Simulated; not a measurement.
# B2ClH4NO: single points with varied inputs, part 2 of 2

Gaussian basis; the settings change from run to run. Earlier steps stand in the parts before.

### 9 r2SCANh/pcseg-2

This run has multiplicity 3, D3(BJ) dispersion, relativity set to none.

The input, in.yaml:

```yaml
crystal:
  periodic: [false, false, false]
  atoms:
    - {symbol: B, position_ang: [0.274120, 1.769958, -0.615920]}
    - {symbol: O, position_ang: [0.413342, 0.638869, 0.115548]}
    - {symbol: B, position_ang: [-0.214905, -0.582360, 0.019122]}
    - {symbol: N, position_ang: [0.104462, -1.571299, 0.940174]}
    - {symbol: Cl, position_ang: [-1.412075, -0.926312, -1.244827]}
    - {symbol: H, position_ang: [-0.508724, 1.823092, -1.520118]}
    - {symbol: H, position_ang: [0.966959, 2.697204, -0.309218]}
    - {symbol: H, position_ang: [0.778284, -1.411752, 1.668996]}
    - {symbol: H, position_ang: [-0.312961, -2.483600, 0.929143]}
basis:
  gaussian: {orbitals: pcseg-2}
magnetization: {spin_polarized: true, initial_magnetization: 2}
hamiltonian: {xc: {name: r2SCANh}, dispersion: d3bj, pseudopotentials: {relativity: none}}
output: {forces: true}
```

The run is started by

```sh
> dft run in.yaml --threads 2 --pin off --events-out ev --progress --plain --max-ram 4352MiB
```

The log of the run:

```text
Warning: the engine holds no damping parameters fitted to this dispersion correction and functional, so the run takes those fitted to r2scanh beside the three-body term, which d3bj leaves out (hamiltonian.dispersion, under Limitations)
Functional definition: r2SCANh
  name "r2SCANh"
  cite "Bursch, Neugebauer, Ehlert & Grimme, J. Chem. Phys. 156, 134105 (2022) doi:10.1063/5.0086040"
  cite "Furness, Kaplan, Ning, Perdew & Sun, J. Phys. Chem. Lett. 11, 8208 (2020) doi:10.1021/acs.jpclett.0c02405"
  cite "Furness, Kaplan, Ning, Perdew & Sun, J. Phys. Chem. Lett. 11, 9248 (2020) doi:10.1021/acs.jpclett.0c03077"
  parent r2scan
  parameter a = 0.1
  parameter k0 = 0.174
  parameter k1 = 0.065
  parameter a1 = 4.9479
  exchange = (1 - a)*r2scan_x(k0 = k0, k1 = k1, a1 = a1) + a*exact_x
  correlation = r2scan_c
1140 factors; their error is unknown
mean field evaluation 1: about -17456.8220 eV, gradient 6.1e1 eV
mean field evaluation 2: about -17343.3200 eV, gradient 1.6e2 eV
mean field evaluation 4: about -17472.0614 eV, gradient 3.0e1 eV
mean field evaluation 8: about -17475.5640 eV, gradient 2.5e-1 eV
mean field evaluation 16: about -17475.5530 eV, gradient 4.5e-3 eV
mean field evaluation 32: about -17474.3871 eV, gradient 1.0e1 eV
mean field -17475.55301716 eV, -642.2147280254 hartree, gradient 1.7e-5 eV, S^2 2.006769; 4 other end points of the search recorded, 0 dependent functions left out
the calculation of the forces begins
reference -17475.55303472 eV, -642.2147286707 hartree; 24, 22 occupied and 186, 188 virtual orbitals, 1140 factors
Total energy: -17475.60392424 eV, -642.2165988262 hartree
Atom 0 at     0.274120     1.769958    -0.615920 Å, force     0.924004    -0.562397     1.309266 eV/Å
Atom 1 at     0.413342     0.638869     0.115548 Å, force    -1.224537    -0.963427    -0.870961 eV/Å
Atom 2 at    -0.214905    -0.582360     0.019122 Å, force     0.556796    -0.125325     0.661000 eV/Å
Atom 3 at     0.104462    -1.571299     0.940174 Å, force     0.014542    -0.268950     0.187349 eV/Å
Atom 4 at    -1.412075    -0.926312    -1.244827 Å, force     0.081059     0.182463     0.002152 eV/Å
Atom 5 at    -0.508724     1.823092    -1.520118 Å, force    -0.475735     0.575417    -0.807249 eV/Å
Atom 6 at     0.966959     2.697204    -0.309218 Å, force     0.140976     1.115760    -0.423554 eV/Å
Atom 7 at     0.778284    -1.411752     1.668996 Å, force    -0.098148    -0.072647    -0.081328 eV/Å
Atom 8 at    -0.312961    -2.483600     0.929143 Å, force     0.081044     0.119106     0.023326 eV/Å
Dipole moment:     0.138684    -0.345097     0.355742 e Å
```

Run time: 19 s. Hardware: 2 threads of Arm Neoverse V2, shared host; peak memory 0.65 GiB.

Largest force 1.785 eV/Å, dipole 2.47 D, ⟨S²⟩ 2.007.

### 10 CCSD(T)/def2-mTZVP

Options: multiplicity 3, relativity set to none.

Edit in.yaml of step 9 so:

```diff
@@ -13,5 +13,5 @@
 basis:
-  gaussian: {orbitals: pcseg-2}
+  gaussian: {orbitals: def2-mTZVP}
 magnetization: {spin_polarized: true, initial_magnetization: 2}
-hamiltonian: {xc: {name: r2SCANh}, dispersion: d3bj, pseudopotentials: {relativity: none}}
-output: {forces: true}
+hamiltonian: {xc: {name: HF}, pseudopotentials: {relativity: none}}
+correlation: {method: ccsd_t}
```

Launched as before.

The log of the run:

```text
Functional definition: HF
  name "HF"
  cite "Fock, Z. Phys. 61, 126 (1930) doi:10.1007/BF01340294"
  parent pbe
  exchange = exact_x
  correlation = 0
1044 factors; integrals over basis functions are off by at most 9.6e-4 eV
mean field evaluation 1: about -17425.2463 eV, gradient 3.1e1 eV
mean field evaluation 2: about -17425.3079 eV, gradient 3.1e1 eV
mean field evaluation 4: about -17429.6940 eV, gradient 3.7e0 eV
mean field evaluation 8: about -17429.8363 eV, gradient 2.0e-1 eV
mean field evaluation 16: about -17425.2527 eV, gradient 3.1e1 eV
mean field evaluation 32: about -17429.7900 eV, gradient 1.2e0 eV
mean field evaluation 64: about -17426.3339 eV, gradient 5.0e0 eV
mean field evaluation 96: about -17428.8854 eV, gradient 1.0e0 eV
mean field evaluation 128: about -17429.2059 eV, gradient 1.5e0 eV
mean field evaluation 160: about -17427.6707 eV, gradient 4.3e-1 eV
mean field evaluation 192: about -17427.6241 eV, gradient 7.7e-1 eV
mean field evaluation 224: about -17427.6613 eV, gradient 5.8e-1 eV
mean field evaluation 256: about -17428.8017 eV, gradient 8.1e-3 eV
mean field evaluation 288: about -17427.1924 eV, gradient 4.1e-1 eV
mean field evaluation 320: about -17427.7320 eV, gradient 2.9e-1 eV
mean field evaluation 352: about -17427.8942 eV, gradient 6.3e0 eV
mean field evaluation 384: about -17427.0397 eV, gradient 3.1e-3 eV
mean field -17429.83762834 eV, -640.5347184731 hartree, gradient 2.7e-6 eV, S^2 2.018208; 9 other end points of the search recorded, 0 dependent functions left out
determinant -17429.83762834 eV, -640.5347184731 hartree, with singles and doubles -17449.01088683 eV, -641.2393227267 hartree
determinant -17429.34096741 eV, -640.5164665207 hartree, with singles and doubles -17447.86764582 eV, -641.1973093944 hartree
determinant -17429.21431605 eV, -640.5118121692 hartree, with singles and doubles -17447.47950638 eV, -641.1830455332 hartree
determinant -17428.80166516 eV, -640.4966475286 hartree, with singles and doubles -17447.16729251 eV, -641.1715718851 hartree
determinant -17427.71402962 eV, -640.4566776597 hartree, with singles and doubles -17445.92466257 eV, -641.1259060771 hartree
determinant -17427.19405145 eV, -640.4375688145 hartree, with singles and doubles -17446.44320649 eV, -641.1449622145 hartree
9 core orbitals not correlated: weight in the atoms' cores, before any rotation towards them, 1.000 or more for the frozen orbitals, at most 0.000 for the correlated occupied ones
reference -17429.83762834 eV, -640.5347184731 hartree; 15, 13 occupied and 91, 93 virtual orbitals, 1044 factors
second order -18.18797129 eV of doubles, -0.00000000 eV of singles
cycle   1  -19.17478900 eV  change   -1.5e-3 eV  update   4.1e-3
cycle   2  -19.17799718 eV  change   -3.2e-3 eV  update   3.1e-3
cycle   3  -19.17635259 eV  change    1.6e-3 eV  update   1.9e-3
cycle   4  -19.17745587 eV  change   -1.1e-3 eV  update   7.1e-4
cycle   5  -19.17840480 eV  change   -9.5e-4 eV  update   2.5e-4
cycle   6  -19.17881587 eV  change   -4.1e-4 eV  update   1.3e-4
cycle   7  -19.17875947 eV  change    5.6e-5 eV  update   7.1e-5
cycle   8  -19.17862225 eV  change    1.4e-4 eV  update   3.9e-5
cycle   9  -19.17859720 eV  change    2.5e-5 eV  update   1.3e-5
perturbative correction -0.65662269 eV, -0.0241304389 hartree
Total energy: -17449.67284823 eV, -641.2636493593 hartree
```

Run time: 1.7 min. Hardware: 2 threads of Arm Neoverse V2, shared host; peak memory 1.4 GiB.

⟨S²⟩ 2.018, T1 0.023.

### 11 All runs side by side

| level | charge | multiplicity | geometry | functions | energy (eV) | time |
| --- | --- | --- | --- | --- | --- | --- |
| B2PLYP/cc-pVDZ | 1 | 2 | relaxed | 94 | -17462.885 | 10 s |
| r2SCAN/STO-3G | 1 | 2 | relaxed, point charge | 33 | -17268.666 | 5.5 s |
| B97/def2-SVPD | 0 | 3 | shaken | 142 | -17463.367 | 21 s |
| PBE/def2-TZVPD | 0 | 1 | relaxed | 233 | -17473.009 | 3.1 s |
| revPBE0/def2-mTZVPP | 1 | 2 | relaxed | 133 | -17469.244 | 6.5 s |
| CCSD/6-31G | 0 | 1 | relaxed | 57 | -17478.222 | 1.5 s |
| B2GP-PLYP/STO-3G | 0 | 1 | relaxed | 33 | -17265.841 | 0.65 s |
| r2SCANh/pcseg-2 | 0 | 3 | relaxed | 210 | -17475.604 | 19 s |
| CCSD(T)/def2-mTZVP | 0 | 3 | relaxed | 115 | -17449.673 | 1.7 min |

### 12 Results

The summary covers parts 1 to 2.

```
                                         quantity                        value
                                             runs                            9
                                         quickest     B2GP-PLYP/STO-3G, 0.65 s
                                          slowest  CCSD(T)/def2-mTZVP, 1.7 min
spread of total energies, same state and geometry                     212.4 eV
```

What this shows: Run time spans a factor of 160, from B2GP-PLYP/STO-3G to CCSD(T)/def2-mTZVP. The jobs differ in tasks and options as well as level. The totals spread over 212 eV; they can't be compared across methods or bases. Some of these runs are scalar-relativistic and others not, which shifts the totals of all-electron atoms past neon by eV; core potentials, where a basis has them, take the core out of the total altogether.
